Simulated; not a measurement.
# NaTi5Se8: ions taken out, part 3 of 4

This session takes NaTi5Se8 and sets out to relax the crystal and take Na out step by step and find the energy, voltage and change of the cell.

DFT r2SCAN, scalar-relativistic, plane waves, PAW. Earlier steps stand in the parts before.

### Step 5. Quick check of gap, pressure and forces

input.yaml

```yaml
crystal:
  lattice:
    - [9.4709977287, -1.8160556202, -0.0045818183]
    - [9.4709977287, 1.8160556202, -0.0045818183]
    - [-2.3309178078, 0.0, 8.7466055059]
  atoms:
    - { symbol: Ti, position: [0.0, 0.0, 0.0], spin: -0.73 }
    - { symbol: Ti, position: [0.6499231241, 0.6499231241, 0.983394388], spin: -0.55 }
    - { symbol: Ti, position: [0.7097973942, 0.7097973942, 0.3516154695], spin: 0.83 }
    - { symbol: Ti, position: [0.2902026058, 0.2902026058, 0.6483845305], spin: 0.83 }
    - { symbol: Ti, position: [0.3500768759, 0.3500768759, 0.016605612], spin: -0.55 }
    - { symbol: Se, position: [0.5746073735, 0.5746073735, 0.1712020745] }
    - { symbol: Se, position: [0.0817672335, 0.0817672335, 0.8057621978] }
    - { symbol: Se, position: [0.1602205157, 0.1602205157, 0.4959776916] }
    - { symbol: Se, position: [0.2384855379, 0.2384855379, 0.1549702796] }
    - { symbol: Se, position: [0.7615144621, 0.7615144621, 0.8450297204] }
    - { symbol: Se, position: [0.8397794843, 0.8397794843, 0.5040223084] }
    - { symbol: Se, position: [0.9182327665, 0.9182327665, 0.1942378022] }
    - { symbol: Se, position: [0.4253926265, 0.4253926265, 0.8287979255] }
basis:
  ecutwfc: 500
kpoints:
  mp_grid: { grid: [6, 6, 2] }
hamiltonian:
  xc: r2scan
scf:
  occupations: { method: gaussian, width: 0.1 }
  lower_state_search: "off"
output:
  forces: true
  stress: true
  eigenvalues: true
  populations: true
magnetization:
  spin_polarized: true
```

Started as:

```console
dft run input.yaml --threads 2 --pin off --max-ram 5120MiB --backend cpu --events-out ev --progress --plain --runs-dir out
```

The log of the run:

```text
Warning: RAYON_NUM_THREADS=2 ignored (pool sized by the plan → 2); use --threads N
basis.fft_grid_basis auto: the FFT boxes are laid along the combinations [[1, -1, 0], [0, 1, 0], [0, 0, 1]] of the cell's own vectors, 3.632, 9.644 and 9.052 Å long. The dense box has 27×72×72 points. Along the cell's own vectors, as sized, it would have 72×72×72, 2.67 times as many. Of the 4 symmetry operations that the crystal satisfies within crystal.symmetry.tolerance (time reversal apart; of a slab, those that keep its plane) the dense box along the cell's own vectors carries 4, and the one as laid loses 2 of those. basis.fft_grid_basis: typed keeps the cell's own vectors: state it where this run's energies or levels are differenced outside the engine with another run's, or held beside a run that keeps those vectors.
Engine: dft, x86_64-unknown-linux-gnu
Pseudopotentials: kind: paw
Pseudopotential: Ti, paw, valence charge 12, recommended cutoff 500 eV (meta_gga), Ti.paw
Pseudopotential: Se, paw, valence charge 16, recommended cutoff 500 eV (meta_gga), Se.paw
Functional definition: r2SCAN
  parameter k0 = 0.174
  parameter k1 = 0.065
  parameter a1 = 4.9479
  exchange = r2scan_x(k0 = k0, k1 = k1, a1 = a1)
  correlation = r2scan_c
Crystal: 13 atoms, lattice volume = 300.842 Å³
Basis set: ecut = 500 eV, 7637 PW (Γ), FFT grids on a1−a2, a2, a3, exchange–correlation on 108×288×288 points (64 copies of the dense FFT grid, shifted against one another)
Bands: 115, of which v1, the nominal top of the filled ones, is band 94 counted from 1 (93 counted from 0)
Symmetry: 4 space group operations
Space group: C2/m (ITA 12), of the structure as read, at distance tolerance 6.7e-5 Å
Magnetic group: BNS 12.58 (UNI 65), of the structure as read, at distance tolerance 6.7e-5 Å
k-points: 26 of 72
Non-local potential: Ti, projectors of the file, l = 0: 3, l = 1: 2, l = 2: 3, l = 3: 1
Non-local potential: Se, projectors of the file, l = 0: 2, l = 1: 2, l = 2: 3, l = 3: 1
PAW form: soft (Blöchl's): semilocal exchange-correlation on the pseudo side does not see the compensation charge
PAW frozen core: Ti, regenerated for the run's functional (the file was generated under x = pbe(κ = 0.804, μ = 0.2195149727645171), c = pbe(β = 0.06672455060314922))
PAW frozen core: Se, regenerated for the run's functional (the file was generated under x = pbe(κ = 0.804, μ = 0.2195149727645171), c = pbe(β = 0.06672455060314922))
PAW one-centre angular grid: Ti, 590 points (default); XC on 160 Gauss nodes
PAW one-centre angular grid: Se, 590 points (default); XC on 160 Gauss nodes
Initial density: superposition of atomic densities (chi_scale 0.1, normalization cell, long waves kept (reshape's long-wave potential 0.38 eV rms))
Starting moments: Σ|m| = 3.49 μB on 5 of 13 sites
Initial wavefunctions: pseudopotential atomic-orbital guess
Functional: x = r2scan, c = r2scan; τ floored in thin density (d = 2e-4 eV/Å³)
SCF iter   1: F=-56251.400764 eV  HF=-56376.094617 eV  |F-HF|=1.25e2  |Δ(HF+E_count)|=         —  Δρ=6.53e-2 (↑6.27e-2 ↓6.53e-2)  dr2=1.35e2  dr2_τ=5.02e-1  dr2_m=9.43e-2  M=-0.354 μB ∫|m|=4.308 μB  β_m=1.00  ethr=3.10e-3  ⟨swp⟩=6.1  Hψ=23789  notcnv=0
preconditioner: auto → Kerker (q_TF=auto, 2.523 Å⁻¹)  [metal: Δε(μ)=0.001 eV  Ē_g=6.347 eV  σ=0.100 eV  W_gap=0.01  n_scr=84 (ndim 8)  ℏωp=17.7 eV  f_vac=0.106  D(μ)=12.01/eV (n_scr^D=100)]
spin=Collinear: Kerker preconditioning applied to the charge; magnetization (m = ρ↑ − ρ↓) channel mixes plain (no charge-response kernel on spin).
SCF iter   2: F=-56356.928256 eV  HF=-56365.828622 eV  |F-HF|=8.90e0  |Δ(HF+E_count)|=    1.03e1  Δρ=2.06e-2 (↑1.78e-2 ↓2.06e-2)  dr2=1.24e1  dr2_τ=3.11e-1  dr2_m=9.58e-2  M=0.005 μB ∫|m|=3.671 μB  β_m=0.30  ethr=3.10e-3  ⟨swp⟩=3.0  Hψ=13018  notcnv=0  defer=541  κ⁻¹=1.0e0(r=1)
SCF iter   3: F=-56359.160015 eV  HF=-56365.720111 eV  |F-HF|=6.56e0  |Δ(HF+E_count)|=   1.09e-1  Δρ=1.48e-2 (↑1.48e-2 ↓1.39e-2)  dr2=8.61e0  dr2_τ=1.12e-2  dr2_m=5.24e-2  M=-0.344 μB ∫|m|=3.646 μB  β_m=0.30  ethr=3.10e-3  ⟨swp⟩=2.1  Hψ=7485  notcnv=0  defer=594  κ⁻¹=1.8e-2(r=2)
SCF iter   4: F=-56361.596359 eV  HF=-56364.953634 eV  |F-HF|=3.36e0  |Δ(HF+E_count)|=   7.66e-1  Δρ=9.86e-3 (↑8.99e-3 ↓9.86e-3)  dr2=4.60e0  dr2_τ=5.76e-3  dr2_m=2.90e-2  M=-0.078 μB ∫|m|=3.691 μB  β_m=1.00  ethr=3.10e-3  ⟨swp⟩=2.2  Hψ=6044  notcnv=0  defer=594  κ⁻¹=9.0e-3(r=3)
SCF iter   5: F=-56364.005822 eV  HF=-56364.261407 eV  |F-HF|=2.56e-1  |Δ(HF+E_count)|=   6.92e-1  Δρ=5.66e-3 (↑5.42e-3 ↓5.66e-3)  dr2=8.26e-1  dr2_τ=5.62e-3  dr2_m=3.22e-3  M=-0.174 μB ∫|m|=3.734 μB  β_m=0.30  ethr=2.45e-3  ⟨swp⟩=2.8  Hψ=7689  notcnv=0  defer=600  κ⁻¹=4.9e-4(r=4)
SCF iter   6: F=-56364.087687 eV  HF=-56364.284092 eV  |F-HF|=1.96e-1  |Δ(HF+E_count)|=   2.27e-2  Δρ=4.63e-3 (↑4.60e-3 ↓4.63e-3)  dr2=6.47e-1  dr2_τ=1.18e-3  dr2_m=2.49e-3  M=-0.107 μB ∫|m|=3.719 μB  β_m=0.30  ethr=4.40e-4  ⟨swp⟩=2.3  Hψ=7296  notcnv=0  defer=618  κ⁻¹=1.6e-4(r=5)
SCF iter   7: F=-56364.140782 eV  HF=-56364.247187 eV  |F-HF|=1.06e-1  |Δ(HF+E_count)|=   3.69e-2  Δρ=3.47e-3 (↑3.47e-3 ↓3.44e-3)  dr2=2.30e-1  dr2_τ=1.64e-3  dr2_m=3.18e-3  M=-0.110 μB ∫|m|=3.676 μB  β_m=1.20  ethr=3.44e-4  ⟨swp⟩=2.1  Hψ=9662  notcnv=0  defer=618
Mixer restart at iter 7: flushing history
spin-set hold released at iteration 7 (site moments contracting): the magnetisation degrees of freedom join the quasi-Newton model from the next iteration; the mixer history was flushed
SCF iter   8: F=-56364.175895 eV  HF=-56364.225891 eV  |F-HF|=5.00e-2  |Δ(HF+E_count)|=   2.13e-2  Δρ=2.46e-3 (↑2.46e-3 ↓2.35e-3)  dr2=2.08e-1  dr2_τ=6.30e-4  dr2_m=1.17e-3  M=-0.045 μB ∫|m|=3.738 μB  β_m=0.66  ethr=1.22e-4  ⟨swp⟩=3.2  Hψ=10848  notcnv=0  defer=617  κ⁻¹=1.0e0(r=1)
SCF iter   9: F=-56364.188980 eV  HF=-56364.227510 eV  |F-HF|=3.85e-2  |Δ(HF+E_count)|=   1.62e-3  Δρ=2.02e-3 (↑2.02e-3 ↓1.97e-3)  dr2=1.85e-1  dr2_τ=2.75e-4  dr2_m=4.95e-4  M=-0.042 μB ∫|m|=3.735 μB  β_m=0.30  ethr=1.11e-4  ⟨swp⟩=1.3  Hψ=5687  notcnv=0  defer=617  κ⁻¹=5.9e-2(r=2)
[... 5 lines left out ...]
SCF iter  15: F=-56364.271079 eV  HF=-56364.270854 eV  |F-HF|=2.26e-4  |Δ(HF+E_count)|=   1.19e-4  Δρ=2.66e-4 (↑2.66e-4 ↓2.53e-4)  dr2=8.36e-4  dr2_τ=6.54e-6  dr2_m=3.52e-5  M=0.114 μB ∫|m|=3.654 μB  β_m=1.20  ethr=2.18e-6  ⟨swp⟩=2.0  Hψ=10341  notcnv=0  defer=607  κ⁻¹=5.0e-4(r=8)
SCF iter  16: F=-56364.271366 eV  HF=-56364.271172 eV  |F-HF|=1.94e-4  |Δ(HF+E_count)|=   3.18e-4  Δρ=1.50e-4 (↑1.50e-4 ↓1.46e-4)  dr2=3.17e-4  dr2_τ=2.02e-6  dr2_m=4.34e-6  M=0.110 μB ∫|m|=3.654 μB  β_m=1.20  ethr=4.45e-7  ⟨swp⟩=2.1  Hψ=9047  notcnv=0  defer=597  κ⁻¹=6.1e-4(r=8)
SCF iter  17: F=-56364.271480 eV  HF=-56364.271340 eV  |F-HF|=1.40e-4  |Δ(HF+E_count)|=   1.68e-4  Δρ=1.09e-4 (↑1.09e-4 ↓1.08e-4)  dr2=1.00e-4  dr2_τ=8.13e-7  dr2_m=7.61e-7  M=0.106 μB ∫|m|=3.657 μB  β_m=1.20  ethr=1.68e-7  ⟨swp⟩=2.0  Hψ=10333  notcnv=0  defer=597  κ⁻¹=2.4e-4(r=8)
SCF iter  18: F=-56364.271497 eV  HF=-56364.271444 eV  |F-HF|=5.28e-5  |Δ(HF+E_count)|=   1.04e-4  Δρ=5.62e-5 (↑5.57e-5 ↓5.62e-5)  dr2=3.10e-5  dr2_τ=2.44e-7  dr2_m=6.78e-7  M=0.106 μB ∫|m|=3.657 μB  β_m=1.20  ethr=5.33e-8  ⟨swp⟩=2.0  Hψ=10441  notcnv=0  defer=597  κ⁻¹=1.3e-4(r=8)
SCF iter  19: F=-56364.271731 eV  HF=-56364.271712 eV  |F-HF|=1.85e-5  |Δ(HF+E_count)|=   2.68e-4  Δρ=3.14e-5 (↑2.55e-5 ↓3.14e-5)  dr2=8.43e-6  dr2_τ=8.74e-8  dr2_m=5.01e-7  M=0.104 μB ∫|m|=3.658 μB  β_m=1.20  ethr=1.65e-8  ⟨swp⟩=2.2  Hψ=9373  notcnv=0  defer=600  κ⁻¹=9.0e-5(r=8)
SCF iter  20: F=-56364.271735 eV  HF=-56364.271728 eV  |F-HF|=7.21e-6  |Δ(HF+E_count)|=   1.56e-5  Δρ=1.53e-5 (↑1.53e-5 ↓1.53e-5)  dr2=2.91e-6  dr2_τ=1.99e-8  dr2_m=3.86e-8  M=0.102 μB ∫|m|=3.658 μB  β_m=1.20  ethr=4.48e-9  ⟨swp⟩=2.5  Hψ=10389  notcnv=0  defer=600  κ⁻¹=2.8e-5(r=8)
SCF iter  21: F=-56364.271736 eV  HF=-56364.271732 eV  |F-HF|=3.57e-6  |Δ(HF+E_count)|=   4.19e-6  Δρ=1.04e-5 (↑1.03e-5 ↓1.04e-5)  dr2=1.42e-6  dr2_τ=7.94e-9  dr2_m=6.14e-9  M=0.102 μB ∫|m|=3.658 μB  β_m=1.20  ethr=1.55e-9  ⟨swp⟩=2.0  Hψ=9313  notcnv=0  defer=600  κ⁻¹=7.7e-5(r=8)
SCF iter  22: F=-56364.271736 eV  HF=-56364.271735 eV  |F-HF|=9.66e-7  |Δ(HF+E_count)|=   2.99e-6  Δρ=6.48e-6 (↑6.48e-6 ↓6.37e-6)  dr2=5.30e-7  dr2_τ=2.59e-9  dr2_m=7.79e-9  M=0.102 μB ∫|m|=3.658 μB  β_m=1.20  ethr=7.55e-10  ⟨swp⟩=2.3  Hψ=9236  notcnv=0  defer=600  κ⁻¹=6.0e-5(r=8)
SCF iter  23: F=-56364.271736 eV  HF=-56364.271736 eV  |F-HF|=2.18e-7  |Δ(HF+E_count)|=   8.56e-7  Δρ=3.81e-6 (↑3.74e-6 ↓3.81e-6)  dr2=1.75e-7  dr2_τ=1.45e-9  dr2_m=3.50e-9  M=0.102 μB ∫|m|=3.658 μB  β_m=1.20  ethr=2.82e-10  ⟨swp⟩=2.5  Hψ=10243  notcnv=0  defer=600  κ⁻¹=1.7e-4(r=8)
SCF iter  24: F=-56364.271736 eV  HF=-56364.271736 eV  |F-HF|=1.43e-7  |Δ(HF+E_count)|=   1.15e-7  Δρ=2.76e-6 (↑2.60e-6 ↓2.76e-6)  dr2=8.66e-8  dr2_τ=7.84e-10  dr2_m=1.82e-9  M=0.102 μB ∫|m|=3.658 μB  ethr=5.32e-11  ⟨swp⟩=10.9  Hψ=23783  notcnv=0
SCF 1 converged in 24 iterations: F = -56364.271736 eV  dr2 = 8.66e-8
this state was not tested for a lower state beside it, because the mixer in use, unlike msr1, does not test its closes by its own steps (another_mixer; see scf.mixing.algorithm and scf.lower_state_search)
SCF converged after 24 iterations
Magnetization: 0.1022 μB (94.0511 up, 93.9489 down)
Absolute magnetization: 3.6484 μB (∫|ρ↑−ρ↓|, with the PAW one-centre terms)
Spin contamination: 1.3978 ħ² per cell (⟨S²⟩ above its minimum at these occupations)
Per-site moments (μB) at R_I (Å): [(-0.5529294595441533, 1.0570660030549182), (-0.3264718279479439, 1.025179350986045), (0.6242122082975913, 1.0281713885557504), (0.6242122082975912, 1.02817138855575), (-0.32647182794794444, 1.0251793509860456), (0.01995051091079452, 1.025179350986045), (0.031879669647963675, 1.0499805219980902), (-0.038606895521941714, 1.02817138855575), (-0.0006605682200766752, 1.1053195138728742), (-0.0006605682200770673, 1.1053195138728746), (-0.03860689552194203, 1.0281713885557504), (0.0318796696479641, 1.04998052199809), (0.019950510910794614, 1.0251793509860456)]
Free energy (F): -56364.271736 eV
Harris-Foulkes:  -56364.271736 eV  (|F-HF|=1.43e-7)
Internal energy: -56364.242682 eV  (E = F + TS)
E sigma→0 (E₀):  -56364.257209 eV
Entropy (-TS):   -0.029055 eV (-2.235 meV/atom)
Fermi energy:    9.018646 eV
--- Per-component energies (eV) ---
  E_band       = -4233.311658
  E_kinetic    = 2315.362041
  E_local      = -28635.865518  (includes V_loc(G=0)·N_el)
  E_nonlocal   = -4727.819193
  E_hartree    = 13742.628394
  E_xc         = -1257.281492
  E_vxc        = -1517.358362  (∫ρ·V_xc dr)
  E_paw        = -20681.027967  (= ΣΔE_a)
  E_vpaw       = 760.238810  (= ΣTr[D̂ρ^β])
  E_aug_tail   = -0.001207  (compensation charges beyond the density's cutoff)
  E_vtau       = 86.849649  (kinetic-family band-sum trace: ∫τ·v_τ [+ j·A + Jᵃ·Aᵃ] dr)
  E_ewald      = -17104.852291
  E_core_change = -15.385448  (= ΣΔE_core)
  E_smearing   = -0.029055  (= −TS)
  E_closure    = -0.000000  (closes the sum)
  Σ components = -56364.271736   (vs F -56364.271736, Δ=0.00e0)
--- Forces (eV/Å), atoms counted from 1 ---
  atom   1  Ti     0.00000000     0.00000000     0.00000000
  atom   2  Ti    -0.32890883    -0.00000000    -0.26484211
  atom   3  Ti    -0.13870176     0.00000000     0.16649140
  atom   4  Ti     0.13870176    -0.00000000    -0.16649140
  atom   5  Ti     0.32890883     0.00000000     0.26484211
  atom   6  Se     0.00846497    -0.00000000    -0.03174153
  atom   7  Se     0.15068669     0.00000000     0.48046999
  atom   8  Se     0.30715699    -0.00000000    -0.07645823
  atom   9  Se     0.05250814     0.00000000     0.10160135
  atom  10  Se    -0.05250814    -0.00000000    -0.10160135
  atom  11  Se    -0.30715699     0.00000000     0.07645823
  atom  12  Se    -0.15068669    -0.00000000    -0.48046999
  atom  13  Se    -0.00846497     0.00000000     0.03174153
  max |Σ_I F_I| component: 7.11e-17 eV/Å
--- Stress (GPa, compression-positive) ---
       -0.134860       0.000000       0.501129
        0.000000      -1.232786       0.000000
        0.501123       0.000000      -0.245017
  P = ⅓ Tr σ = -0.5376 GPa (-5.376 kbar)
--- Band table (eV; the first three rows and the last of 52) ---
  k-point 0 ↑: bands = ["-51.3330", "-51.3228", "-50.9967", "-50.9963", "-50.6167", "-39.8287", "-39.8272", "-39.8253", "-39.8251", "-39.8102", "-39.8101", "-39.7977", "-39.7973", "-39.7936", "-39.7928", "-39.7267", "-39.7261", "-39.7250", "-39.7244", "-39.7136", "-39.7135", "-39.7008", "-39.7006", "-39.6950", "-39.6950", "-39.2803", "-39.2802", "-39.2733", "-39.2733", "-39.2653", "-39.2646", "-39.2615", "-39.2610", "-39.2586", "-39.2582", "-39.2468", "-39.2466", "-39.2351", "-39.2351", "-39.2280", "-39.2279", "-39.2166", "-39.2166", "-39.2081", "-39.2081", "-26.5923", "-26.5484", "-26.5482", "-26.5273", "-26.5187", "-26.5059", "-26.2940", "-26.2881", "-26.1757", "-26.1748", "-26.0699", "-26.0662", "-25.9231", "-25.8661", "-25.6332", "-6.0209", "-5.2046", "-5.1821", "-4.7414", "-4.5991", "-4.4784", "-4.2510", "-4.1641", "3.1785", "3.7051", "3.8595", "4.0723", "4.1744", "4.6805", "4.6827", "5.2887", "5.3995", "5.6034", "5.6495", "5.8288", "5.8983", "6.3118", "6.4108", "6.5693", "6.6580", "6.6741", "6.8380", "6.9645", "7.0693", "7.9010", "8.0863", "8.3003", "8.7374", "8.7963", "8.8829", "9.0895", "9.4980", "9.5830", "9.7807", "9.8952", "10.1439", "10.1704", "10.2371", "10.3724", "10.5074", "10.7263", "10.9150", "11.2382", "11.3551", "11.4011", "11.4831", "12.2124", "12.2349", "12.2621", "12.2959"]
  k-point 1 ↑: bands = ["-51.3330", "-51.3228", "-50.9967", "-50.9963", "-50.6167", "-39.8287", "-39.8272", "-39.8253", "-39.8251", "-39.8102", "-39.8101", "-39.7977", "-39.7973", "-39.7936", "-39.7928", "-39.7267", "-39.7261", "-39.7250", "-39.7244", "-39.7136", "-39.7135", "-39.7008", "-39.7006", "-39.6950", "-39.6950", "-39.2803", "-39.2802", "-39.2733", "-39.2733", "-39.2653", "-39.2646", "-39.2615", "-39.2610", "-39.2586", "-39.2582", "-39.2468", "-39.2466", "-39.2351", "-39.2351", "-39.2280", "-39.2279", "-39.2166", "-39.2166", "-39.2081", "-39.2081", "-26.5923", "-26.5485", "-26.5482", "-26.5273", "-26.5187", "-26.5059", "-26.2937", "-26.2884", "-26.1757", "-26.1748", "-26.0704", "-26.0658", "-25.9231", "-25.8661", "-25.6332", "-5.9081", "-5.4446", "-5.2211", "-4.7113", "-4.5159", "-4.4519", "-4.2719", "-4.0894", "2.7795", "3.7678", "3.9194", "4.1445", "4.2173", "4.5300", "4.9463", "5.1300", "5.5827", "5.6544", "5.8372", "5.9139", "6.1644", "6.2696", "6.5568", "6.6059", "6.6427", "6.6501", "6.7784", "6.7828", "7.2045", "7.3079", "7.9839", "8.0683", "8.6814", "8.6946", "9.1506", "9.1610", "9.4144", "9.6438", "9.8050", "9.8245", "10.0477", "10.0932", "10.3693", "10.4036", "10.5490", "10.8817", "11.0192", "11.2225", "11.3197", "11.4530", "11.5042", "11.8564", "12.2924", "12.3135", "12.3845"]
  k-point 2 ↑: bands = ["-51.3317", "-51.3228", "-50.9960", "-50.9957", "-50.6160", "-39.8286", "-39.8274", "-39.8249", "-39.8247", "-39.8103", "-39.8101", "-39.7977", "-39.7974", "-39.7935", "-39.7929", "-39.7266", "-39.7260", "-39.7248", "-39.7246", "-39.7135", "-39.7135", "-39.7006", "-39.7004", "-39.6951", "-39.6951", "-39.2803", "-39.2802", "-39.2731", "-39.2731", "-39.2652", "-39.2646", "-39.2614", "-39.2610", "-39.2586", "-39.2583", "-39.2467", "-39.2465", "-39.2352", "-39.2352", "-39.2280", "-39.2279", "-39.2166", "-39.2166", "-39.2079", "-39.2079", "-26.5902", "-26.5635", "-26.5447", "-26.5277", "-26.5263", "-26.5049", "-26.2921", "-26.2858", "-26.1882", "-26.1869", "-26.0677", "-26.0653", "-25.9214", "-25.8786", "-25.6321", "-5.8111", "-5.1450", "-5.0153", "-4.6988", "-4.4763", "-4.3719", "-4.2003", "-4.1058", "3.3569", "3.7812", "3.9722", "4.0840", "4.2061", "4.4986", "4.6102", "5.1549", "5.2222", "5.3259", "5.6274", "5.7308", "5.8801", "6.0035", "6.0624", "6.1103", "6.3780", "6.4281", "6.4848", "6.8059", "6.9294", "6.9694", "7.5722", "7.7994", "8.7817", "9.0105", "9.2741", "9.3154", "9.6121", "9.6993", "9.8203", "9.9657", "10.0535", "10.2388", "10.2652", "10.5003", "10.6398", "10.8322", "10.9002", "11.1522", "11.2225", "11.4818", "11.5389", "11.6684", "11.8117", "12.0717", "12.2010"]
  k-point 25 ↓: bands = ["-51.4520", "-51.4519", "-51.3597", "-50.4937", "-50.4836", "-39.8306", "-39.8291", "-39.8265", "-39.8263", "-39.8089", "-39.8087", "-39.7969", "-39.7965", "-39.7930", "-39.7922", "-39.7237", "-39.7231", "-39.7195", "-39.7189", "-39.7089", "-39.7088", "-39.6964", "-39.6962", "-39.6901", "-39.6901", "-39.2906", "-39.2906", "-39.2856", "-39.2855", "-39.2747", "-39.2741", "-39.2658", "-39.2654", "-39.2653", "-39.2648", "-39.2374", "-39.2371", "-39.2269", "-39.2269", "-39.2200", "-39.2200", "-39.2122", "-39.2122", "-39.2037", "-39.2037", "-26.7308", "-26.7120", "-26.6411", "-26.6363", "-26.5923", "-26.5737", "-26.5646", "-26.5644", "-26.5115", "-25.8348", "-25.8061", "-25.7777", "-25.7480", "-25.4840", "-25.4487", "-5.7234", "-5.7043", "-5.0550", "-4.9301", "-4.5170", "-4.3151", "-4.1780", "-4.1382", "2.9308", "3.1271", "3.7927", "4.0672", "4.4427", "4.9465", "5.2212", "5.3828", "5.6155", "5.6429", "5.9103", "5.9975", "6.0098", "6.1450", "6.2403", "6.6523", "6.6920", "6.7392", "6.7800", "6.8442", "7.1484", "7.4983", "7.6646", "7.9580", "8.4782", "8.9957", "9.0824", "9.1299", "9.3590", "9.4652", "9.8246", "9.9083", "9.9925", "10.0721", "10.3106", "10.5168", "10.7595", "10.8033", "10.9633", "11.1259", "11.3016", "11.5492", "11.6453", "11.7199", "12.0289", "12.4220", "12.4804"]
--- Löwdin populations: 13 sites ---
  site symbol       q [e]    m [muB]
     0     Ti     11.2722    -0.7481
     1     Ti     11.2268    -0.4470
     2     Ti     11.2509     0.8498
     3     Ti     11.2509     0.8498
     4     Ti     11.2268    -0.4470
     5     Se     16.3450     0.0398
     6     Se     16.3640     0.0584
     7     Se     16.3474    -0.0769
     8     Se     16.4966     0.0011
     9     Se     16.4966     0.0011
    10     Se     16.3474    -0.0769
    11     Se     16.3640     0.0584
    12     Se     16.3450     0.0398
  spilling = 0.003546 (of n_electrons = 188.000000)
```

Run time: 76 s. Hardware: 2 threads of AMD EPYC 9R45 (Zen 5), shared host.

The SCF converged, but the job hit its time limit in the analysis after it, so its record is incomplete and it isn't used below.

(Part 3 of 4 ends here.)
